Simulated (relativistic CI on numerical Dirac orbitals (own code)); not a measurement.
**Fm I (Fm): levels and lines**

What are the lowest levels and the strongest lines of Fm? One CI run answers it; further runs change one setting each.

Method: Dirac-Coulomb-Breit CI, KLI orbitals optimised for each configuration, model QED (radiative potential, 1s self-energy scaled to tabulated hydrogen-like ionisation energies), valence Slater integrals scaled by 0.85, P86 correlation energy added to each configuration. Code: relativistic CI on numerical Dirac orbitals (own code) version 4.

## (1) Starting point

* ion: Fm (Fm I)
* nuclear charge: 100
* electrons: 100
* isotope: A = 257
* first configuration typed: [Rn] 5f12 7s2

The outer shells:

first configuration typed
```
[Rn] core
5f [↑↓][↑↓][↑↓][↑↓][↑↓][↑ ][↑ ]
7s [↑↓]
```

## (2) Base run

Input settings:

```ini
atom Fm  Z=100  charge=0  electrons=100
nucleus A=257  rms_radius_fm=5.8852
hamiltonian dirac-coulomb  breit=on  qed=on  c_scale=1
orbitals kli  potential=per-configuration
slater_scale 0.85
correlation p86
mixing on
configurations
  [Rn] 5f12 7s2
  [Rn] 5f12 7s 7p
  [Rn] 5f12 7s 7d
  [Rn] 5f12 6d 7s
  [Rn] 5f13 7s
  [Rn] 5f12 7s 8s
  [Rn] 5f11 6d 7s2
  [Rn] 5f13 7p
  [Rn] 5f12 7s 8p
  [Rn] 5f12 6d 7p
  [Rn] 5f12 7s 9s
  [Rn] 5f11 7s2 7p
  [Rn] 5f14
  [Rn] 5f12 7s 9p
end
```

On the command line:

```sh
$ python run_levels.py task.json out
```

The settings of every run stand in task.json; they run in order.

From the run's result record (rounded, not every field):

```text
{
  "status": "converged",
  "levels [i, E_cm, J2, conf, term, w_term, jj, w_jj, g, tau_s, breit_cm, qed_cm]": [
    [0, 0, 12, "5f12 7s2", "3H", 0.9649, "5f7/2^6", 0.9453, 1.161, "-", 0, 0],
    [1, 3299.312, 8, "5f12 7s2", "3F", 0.5991, "5f7/2^6", 0.9896, 1.141, 7.794e+04, 70.13, -1.816],
    [2, 11694.769, 12, "5f11 7s2 6d", "5G*", 0.6996, "5f7/2^5 6d3/2", 0.85, 1.286, "-", 1115, 239.2],
    [3, 12571.357, 4, "5f12 7s2", "1D", 0.4624, "5f7/2^6", 0.856, 0.942, 251.8, 32.42, 6.892],
    [4, 12740.11, 14, "5f11 7s2 6d", "5H*", 0.694, "5f7/2^5 6d3/2", 0.7465, 1.243, "-", 1083, 241.5],
    [5, 12834.711, 12, "5f12 7s 7p", "5G*", 0.6294, "5f7/2^6 7s 7p1/2", 0.8839, 1.267, 2.495e-06, 20.24, -87.37],
    [6, 13183.441, 10, "5f12 7s2", "3H", 0.9906, "5f5/2^5 5f7/2^7", 0.9906, 1.032, 0.01659, -509, 49.73],
    [7, 13532.712, 18, "5f11 7s2 6d", "3L*", 0.4788, "5f7/2^5 6d3/2", 0.8825, 1.124, "-", 1097, 241.7],
    [8, 14189.323, 12, "5f12 7s 7p", "3I*", 0.3578, "5f7/2^6 7s 7p1/2", 0.8061, 1.077, 5.467e-07, 32.77, -80.89],
    [9, 14318.008, 14, "5f12 7s 7p", "5I*", 0.3356, "5f7/2^6 7s 7p1/2", 0.7855, 1.192, 2.691e-07, 22.76, -82.5],
    [10, 14514.058, 16, "5f11 7s2 6d", "5I*", 0.4706, "5f7/2^5 6d3/2", 0.7993, 1.182, 28.36, 1083, 241.8],
    [11, 14722.7, 10, "5f12 7s 7p", "3G*", 0.3391, "5f7/2^6 7s 7p1/2", 0.7366, 1.159, 3.405e-07, 38.83, -78.92],
    [12, 14733.998, 20, "5f11 7s2 6d", "5L*", 0.8916, "5f7/2^5 6d5/2", 0.886, 1.188, 46.19, 957.3, 249.3],
    [13, 14964.807, 14, "5f11 7s2 7p", "5H", 0.5861, "5f7/2^5 7p1/2", 0.8721, 1.225, "-", 1160, 308.5],
    [14, 15276.996, 16, "5f11 7s2 7p", "3K", 0.4758, "5f7/2^5 7p1/2", 0.8775, 1.152, "-", 1159, 310.3],
    [15, 16019.784, 18, "5f11 7s2 6d", "5K*", 0.6929, "5f7/2^5 6d5/2", 0.8736, 1.185, "-", 956.6, 249.8],
    [16, 16384.537, 8, "5f12 7s 7p", "3G*", 0.2361, "5f7/2^6 7s 7p1/2", 0.9466, 1.2, 9.218e-06, 80.25, -91.6],
    [17, 16641.779, 8, "5f12 7s2", "3H", 0.3571, "5f5/2^5 5f7/2^7", 0.9572, 1.012, 0.00553, -503.6, 51.05],
    [18, 17060.661, 16, "5f11 7s2 6d", "3K*", 0.4153, "5f7/2^5 6d5/2", 0.6537, 1.172, "-", 786.4, 188.7],
    [19, 17102.379, 10, "5f11 7s2 6d", "3G*", 0.2798, "5f7/2^5 6d5/2", 0.5141, 1.173, 7.291e-07, 626, 118.7],
    [20, 17474.141, 16, "5f12 7s 7p", "5I*", 0.7769, "5f7/2^6 7s 7p3/2", 0.7595, 1.233, "-", 122.5, -30.37],
    [21, 17581.17, 6, "5f12 7s2", "3F", 0.9874, "5f5/2^5 5f7/2^7", 0.9874, 1.082, 0.02118, -465.8, 50.18],
    [22, 17633.533, 8, "5f12 7s 7p", "1G*", 0.2174, "5f7/2^6 7s 7p1/2", 0.6532, 1.107, 4.02e-07, 52.84, -90.26],
    [23, 17833.225, 14, "5f11 7s2 6d", "3I*", 0.4588, "5f7/2^5 6d5/2", 0.6137, 1.15, 2.921e-07, 839.5, 205.2],
    [24, 17885.176, 12, "5f11 7s2 6d", "3H*", 0.3315, "5f7/2^5 6d5/2", 0.627, 1.165, 3.028e-07, 798.1, 195],
    "... 175 more rows left out ..."
  ],
  "lines, the strongest and those to the lowest levels [upper, lower, type, S_au, A_per_s, branching]": [
    [6, 0, "M1", 10.49, 58.94, 0.9781],
    [6, 1, "M1", 0.5167, 1.224, 0.0203],
    [17, 1, "M1", 3.492, 24.86, 0.1375],
    [21, 1, "M1", 4.071, 45.7, 0.9679],
    [47, 0, "E1", 74.06, 1.492e+08, 0.9985],
    [49, 0, "E1", 48.67, 8.491e+07, 0.9997],
    [54, 0, "E1", 17.17, 3.256e+07, 0.9993],
    [56, 0, "E1", 104.6, 1.756e+08, 0.9999],
    [69, 1, "E1", 36.34, 1.074e+08, 0.9991],
    [70, 1, "E1", 26.73, 6.217e+07, 0.9999],
    [71, 1, "E1", 44.58, 8.533e+07, 0.9444],
    [111, 1, "E1", 14.9, 4.06e+07, 0.8101],
    [120, 1, "E1", 17.93, 6.899e+07, 0.9997],
    [121, 1, "E1", 26.87, 8.552e+07, 0.8577],
    [123, 0, "E1", 7.618, 2.975e+07, 0.9882],
    [137, 8, "E1", 39.72, 3.062e+07, 0.3418],
    [138, 0, "E1", 10.1, 4.585e+07, 0.9847],
    [196, 3, "E1", 25.88, 1.123e+08, 0.9989]
  ],
  "n_levels_all": 2222,
  "total_energy [Ha]": -34783.104503,
  "configurations [conf, odd, states, E_av_cm, breit_Ha, qed_Ha, corr_Ha]": [
    ["5f12 7s2", 0, 91, 19195.9, 51.22, 36.67, -7.324],
    ["5f12 7s 7p", 1, 1092, 38668.8, 51.22, 36.67, -7.317],
    ["5f12 7s 7d", 0, 1820, 56542.9, 51.22, 36.67, -7.306],
    ["5f12 7s 6d", 0, 1820, 43519.4, 51.22, 36.67, -7.323],
    ["5f13 7s", 1, 28, 45625.7, 51.22, 36.67, -7.341],
    ["5f12 7s 8s", 0, 364, 49180, 51.22, 36.67, -7.309],
    ["5f11 7s2 6d", 1, 3640, 53289.2, 51.23, 36.67, -7.31],
    ["5f13 7p", 0, 84, 61621.9, 51.22, 36.67, -7.335],
    ["5f12 7s 8p", 1, 1092, 55055.9, 51.22, 36.67, -7.306],
    ["5f12 6d 7p", 1, 5460, 66091.7, 51.22, 36.67, -7.319],
    ["5f12 7s 9s", 0, 364, 58109.2, 51.22, 36.67, -7.303],
    ["5f11 7s2 7p", 0, 2184, 57037.3, 51.23, 36.67, -7.3],
    ["5f14", 0, 1, 104346, 51.22, 36.67, -7.353],
    ["5f12 7s 9p", 1, 1092, 60425, 51.22, 36.67, -7.302]
  ],
  "radial 5f12 7s2 [Ha, bohr]": {"<r^-3>(5f)": 11.136, "<r^1>(5f)": 1.1287, "<r^2>(5f)": 1.606, "<r^4>(5f)": 6.8594, "<r^6>(5f)": 84.902, "F2(5f,5f)": 0.39898, "F4(5f,5f)": 0.25888, "F6(5f,5f)": 0.18958, "zeta(5f)": 0.019136},
  "radial 5f12 7s 7p [Ha, bohr]": {"<r^-3>(5f)": 11.154, "<r^1>(5f)": 1.1237, "<r^2>(5f)": 1.5807, "<r^4>(5f)": 6.2701, "<r^6>(5f)": 64.849, "F2(5f,5f)": 0.40043, "F4(5f,5f)": 0.2599, "F6(5f,5f)": 0.19033, "zeta(5f)": 0.019075, "<r^1>(7s)": 3.8525, "<r^2>(7s)": 16.987, "<r^4>(7s)": 470.74, "G3(5f,7s)": 0.014491, "<r^-3>(7p)": 4.7153, "<r^1>(7p)": 6.1208, "<r^2>(7p)": 43.226, "<r^4>(7p)": 3123.3, "F2(5f,7p)": 0.020655, "G2(5f,7p)": 0.0047638, "G4(5f,7p)": 0.0041203, "G1(7s,7p)": 0.086417, "zeta(7p)": 0.012288},
  "ionisation_energy [eV]": 5.97873
}
```

Wall time 3.1 s (1 thread of Arm Neoverse V2, shared host).

The lowest levels, by name:

| level | energy (cm⁻¹) | LS purity (%) | jj purity (%) | radiative lifetime (s) |
| --- | --- | --- | --- | --- |
| 5f12 7s2 3H6 | 0.0 | 96 | 95 | - |
| 5f12 7s2 [5f7/2^6] J=4 | 3299.3 | 60 | 99 | 7.8e+04 |
| 5f11 7s2 6d 5G°6 | 11694.8 | 70 | 85 | - |
| 5f12 7s2 [5f7/2^6] J=2 | 12571.4 | 46 | 86 | 2.5e+02 |
| 5f11 7s2 6d 5H°7 | 12740.1 | 69 | 75 | - |
| 5f12 7s 7p [5f7/2^6 7s 7p1/2] J=6° | 12834.7 | 63 | 88 | 2.5e-06 |
| 5f12 7s2 3H5 | 13183.4 | 99 | 99 | 0.017 |
| 5f11 7s2 6d [5f7/2^5 6d3/2] J=9° | 13532.7 | 48 | 88 | - |
| 5f12 7s 7p [5f7/2^6 7s 7p1/2] J=6° (ii) | 14189.3 | 36 | 81 | 5.5e-07 |
| 5f12 7s 7p [5f7/2^6 7s 7p1/2] J=7° | 14318.0 | 34 | 79 | 2.7e-07 |
| 5f11 7s2 6d [5f7/2^5 6d3/2] J=8° | 14514.1 | 47 | 80 | 28 |
| 5f12 7s 7p [5f7/2^6 7s 7p1/2] J=5° | 14722.7 | 34 | 74 | 3.4e-07 |
| 5f11 7s2 6d 5L°10 | 14734.0 | 89 | 89 | 46 |
| 5f11 7s2 7p [5f7/2^5 7p1/2] J=7 | 14964.8 | 59 | 87 | - |

Where the configurations lie:

| configuration | levels among the lowest 60 | parity | lowest (cm⁻¹) | highest (cm⁻¹) |
| --- | --- | --- | --- | --- |
| 5f12 7s2 | 6 | even | 0.0 | 17581.2 |
| 5f11 7s2 6d | 15 | odd | 11694.8 | 23539 |
| 5f12 7s 7p | 21 | odd | 12834.7 | 23165 |
| 5f11 7s2 7p | 6 | even | 14964.8 | 22254 |
| 5f12 7s 6d | 12 | even | 19338.7 | 23447 |

Strongest E1 lines among the lowest 200 of 2222 levels, by gA:

| upper | lower | wavelength (nm) | A (1/s) |
| --- | --- | --- | --- |
| 5f12 7s 7p 3I°7 | 5f12 7s2 3H6 | 431.7 | 1.76e+08 |
| 5f12 7s 7p 3G°5 (iv) | 5f12 7s2 3H6 | 450.5 | 1.49e+08 |
| 5f12 7s 7p 3H°6 + 5f11 7s2 6d 3H° (ii) | 5f12 7s2 3H6 | 447.0 | 8.49e+07 |
| 5f11 7s2 6d 3G°5 + 5G° (v) | 5f12 7s2 [5f7/2^6] J=4 | 386.8 | 8.55e+07 |
| 5f12 7s 7p 3G°5 + 1H° (v) | 5f12 7s2 [5f7/2^6] J=4 | 458.2 | 8.53e+07 |
| 5f12 7s 7p [5f7/2^6 7s 7p3/2] J=3° (ii) | 5f12 7s2 [5f7/2^6] J=4 | 460.9 | 1.07e+08 |
| 5f11 7s2 6d [5f7/2^5 6d5/2] J=4° (iii) | 5f12 7s2 [5f7/2^6] J=4 | 388.2 | 6.9e+07 |
| 5f11 7s2 6d 3H°6 + 3I° (v) | 5f12 7s2 3H6 | 325.0 | 4.58e+07 |
| 5f12 7s 7p 1D°2 + 3F° | 5f12 7s2 [5f7/2^6] J=2 | 453.6 | 1.12e+08 |
| 5f11 7s2 6d [5f7/2^5 6d3/2] J=4° (ii) | 5f12 7s2 [5f7/2^6] J=4 | 459.1 | 6.22e+07 |

## (3) Slater integrals scaled by 1

The settings differ from step 2 so:

```diff
@@ -4,3 +4,3 @@
 orbitals kli  potential=per-configuration
-slater_scale 0.85
+slater_scale 1
 correlation p86
```

Main fields:

```text
{
  "status": "converged",
  "levels [i, E_cm, J2, conf, term, w_term, w_jj]": [
    [0, 0, 12, "5f12 7s2", "3H", 0.9673, 0.9369],
    [1, 3974.5223, 8, "5f12 7s2", "3F", 0.5977, 0.9858],
    [2, 8894.6514, 12, "5f11 7s2 6d", "5G*", 0.7201, 0.8324],
    [3, 10064.441, 14, "5f11 7s2 6d", "5H*", 0.7172, 0.7238],
    [4, 11042.042, 18, "5f11 7s2 6d", "3L*", 0.4728, 0.8613],
    [5, 11850.788, 12, "5f12 7s 7p", "5G*", 0.6565, 0.8679],
    [6, 12148.452, 16, "5f11 7s2 6d", "5I*", 0.4825, 0.7787],
    [7, 12373.976, 20, "5f11 7s2 6d", "5L*", 0.909, 0.8669],
    [8, 12759.947, 14, "5f11 7s2 7p", "5H", 0.605, 0.8527],
    [9, 13124.96, 16, "5f11 7s2 7p", "3K", 0.4794, 0.8583],
    [10, 13234.099, 10, "5f12 7s2", "3H", 0.9876, 0.9876],
    [11, 13332.088, 12, "5f12 7s 7p", "3I*", 0.3522, 0.7852],
    "... 188 more rows left out ..."
  ],
  "n_levels_all": 2222,
  "total_energy [Ha]": -34783.11129,
  "configurations [conf, odd, states, E_av_cm, breit_Ha, qed_Ha, corr_Ha]": [
    ["5f12 7s2", 0, 91, 20685.4, 51.22, 36.67, -7.324],
    ["5f12 7s 7p", 1, 1092, 40158.3, 51.22, 36.67, -7.317],
    ["5f12 7s 7d", 0, 1820, 58032.4, 51.22, 36.67, -7.306],
    ["5f12 7s 6d", 0, 1820, 45008.9, 51.22, 36.67, -7.323],
    ["5f13 7s", 1, 28, 47115.2, 51.22, 36.67, -7.341],
    ["5f12 7s 8s", 0, 364, 50669.5, 51.22, 36.67, -7.309],
    ["5f11 7s2 6d", 1, 3640, 54778.7, 51.23, 36.67, -7.31],
    ["5f13 7p", 0, 84, 63111.4, 51.22, 36.67, -7.335],
    ["5f12 7s 8p", 1, 1092, 56545.4, 51.22, 36.67, -7.306],
    ["5f12 6d 7p", 1, 5460, 67581.2, 51.22, 36.67, -7.319],
    ["5f12 7s 9s", 0, 364, 59598.7, 51.22, 36.67, -7.303],
    ["5f11 7s2 7p", 0, 2184, 58526.8, 51.23, 36.67, -7.3],
    ["5f14", 0, 1, 105835, 51.22, 36.67, -7.353],
    ["5f12 7s 9p", 1, 1092, 61914.5, 51.22, 36.67, -7.302]
  ],
  "ionisation_energy [eV]": 5.96908
}
```

It took 3.1 s on 1 thread of Arm Neoverse V2, shared host.

Shifts of the excitation energies against the main run, counted from its lowest level (cm⁻¹): (levels that can't be paired are left out)

| level | main run | shift |
| --- | --- | --- |
| 5f12 7s2 [5f7/2^6] J=4 | 3299.3 | +675.2 |
| 5f11 7s2 6d 5G°6 | 11694.8 | -2800.1 |
| 5f11 7s2 6d 5H°7 | 12740.1 | -2675.7 |
| 5f12 7s 7p [5f7/2^6 7s 7p1/2] J=6° | 12834.7 | -983.9 |
| 5f12 7s2 3H5 | 13183.4 | +50.7 |
| 5f11 7s2 6d [5f7/2^5 6d3/2] J=9° | 13532.7 | -2490.7 |
| 5f12 7s 7p [5f7/2^6 7s 7p1/2] J=6° (ii) | 14189.3 | -857.2 |
| 5f12 7s 7p [5f7/2^6 7s 7p1/2] J=7° | 14318.0 | -829.3 |
| 5f11 7s2 6d [5f7/2^5 6d3/2] J=8° | 14514.1 | -2365.6 |
| 5f12 7s 7p [5f7/2^6 7s 7p1/2] J=5° | 14722.7 | -841.2 |
| 5f11 7s2 6d 5L°10 | 14734.0 | -2360.0 |

## (4) Correlation estimate lda-sx

The settings differ from step 3 so:

```diff
@@ -4,4 +4,4 @@
 orbitals kli  potential=per-configuration
-slater_scale 1
-correlation p86
+slater_scale 0.85
+correlation lda-sx
 mixing on
```

Main fields:

```text
{
  "status": "converged",
  "levels [i, E_cm, J2, conf, term, w_term, w_jj]": [
    [0, 0, 12, "5f12 7s2", "3H", 0.9651, 0.9455],
    [1, 3300.6822, 8, "5f12 7s2", "3F", 0.5992, 0.9899],
    [2, 12058.966, 12, "5f11 7s2 6d", "5G*", 0.7013, 0.8516],
    [3, 12578.075, 4, "5f12 7s2", "1D", 0.4627, 0.8563],
    [4, 13104.166, 14, "5f11 7s2 6d", "5H*", 0.6946, 0.7471],
    [5, 13184.563, 10, "5f12 7s2", "3H", 0.991, 0.991],
    [6, 13549.159, 12, "5f12 7s 7p", "5G*", 0.632, 0.8852],
    [7, 13894.577, 18, "5f11 7s2 6d", "3L*", 0.4788, 0.8825],
    [8, 14877.232, 16, "5f11 7s2 6d", "5I*", 0.4707, 0.8001],
    [9, 14892.961, 12, "5f12 7s 7p", "3I*", 0.3562, 0.8049],
    [10, 15023.596, 14, "5f12 7s 7p", "5I*", 0.3333, 0.7842],
    [11, 15095.862, 20, "5f11 7s2 6d", "5L*", 0.8916, 0.886],
    "... 188 more rows left out ..."
  ],
  "n_levels_all": 2222,
  "total_energy [Ha]": -34786.561508,
  "configurations [conf, odd, states, E_av_cm, breit_Ha, qed_Ha, corr_Ha]": [
    ["5f12 7s2", 0, 91, 19192.5, 51.22, 36.67, -10.78],
    ["5f12 7s 7p", 1, 1092, 39384.1, 51.22, 36.67, -10.77],
    ["5f12 7s 7d", 0, 1820, 58966.4, 51.22, 36.67, -10.75],
    ["5f12 7s 6d", 0, 1820, 43457.2, 51.22, 36.67, -10.78],
    ["5f13 7s", 1, 28, 45150.7, 51.22, 36.67, -10.8],
    ["5f12 7s 8s", 0, 364, 51492.4, 51.22, 36.67, -10.76],
    ["5f11 7s2 6d", 1, 3640, 53651, 51.23, 36.67, -10.77],
    ["5f13 7p", 0, 84, 62661.4, 51.22, 36.67, -10.79],
    ["5f12 7s 8p", 1, 1092, 57222.6, 51.22, 36.67, -10.75],
    ["5f12 6d 7p", 1, 5460, 66562.5, 51.22, 36.67, -10.77],
    ["5f12 7s 9s", 0, 364, 60203.8, 51.22, 36.67, -10.75],
    ["5f11 7s2 7p", 0, 2184, 58095.5, 51.23, 36.67, -10.75],
    ["5f14", 0, 1, 102985, 51.22, 36.67, -10.82],
    ["5f12 7s 9p", 1, 1092, 62454.6, 51.22, 36.67, -10.75]
  ],
  "ionisation_energy [eV]": 6.11811
}
```

Wall time 3.1 s (1 thread of Arm Neoverse V2, shared host).

Shifts of the excitation energies against the main run, counted from its lowest level (cm⁻¹):

| level | main run | shift |
| --- | --- | --- |
| 5f12 7s2 [5f7/2^6] J=4 | 3299.3 | +1.4 |
| 5f11 7s2 6d 5G°6 | 11694.8 | +364.2 |
| 5f12 7s2 [5f7/2^6] J=2 | 12571.4 | +6.7 |
| 5f11 7s2 6d 5H°7 | 12740.1 | +364.1 |
| 5f12 7s 7p [5f7/2^6 7s 7p1/2] J=6° | 12834.7 | +714.4 |
| 5f12 7s2 3H5 | 13183.4 | +1.1 |
| 5f11 7s2 6d [5f7/2^5 6d3/2] J=9° | 13532.7 | +361.9 |
| 5f12 7s 7p [5f7/2^6 7s 7p1/2] J=6° (ii) | 14189.3 | +703.6 |
| 5f12 7s 7p [5f7/2^6 7s 7p1/2] J=7° | 14318.0 | +705.6 |
| 5f11 7s2 6d [5f7/2^5 6d3/2] J=8° | 14514.1 | +363.2 |
| 5f12 7s 7p [5f7/2^6 7s 7p1/2] J=5° | 14722.7 | +700.4 |
| 5f11 7s2 6d 5L°10 | 14734.0 | +361.9 |

[end of part 1 of 2]
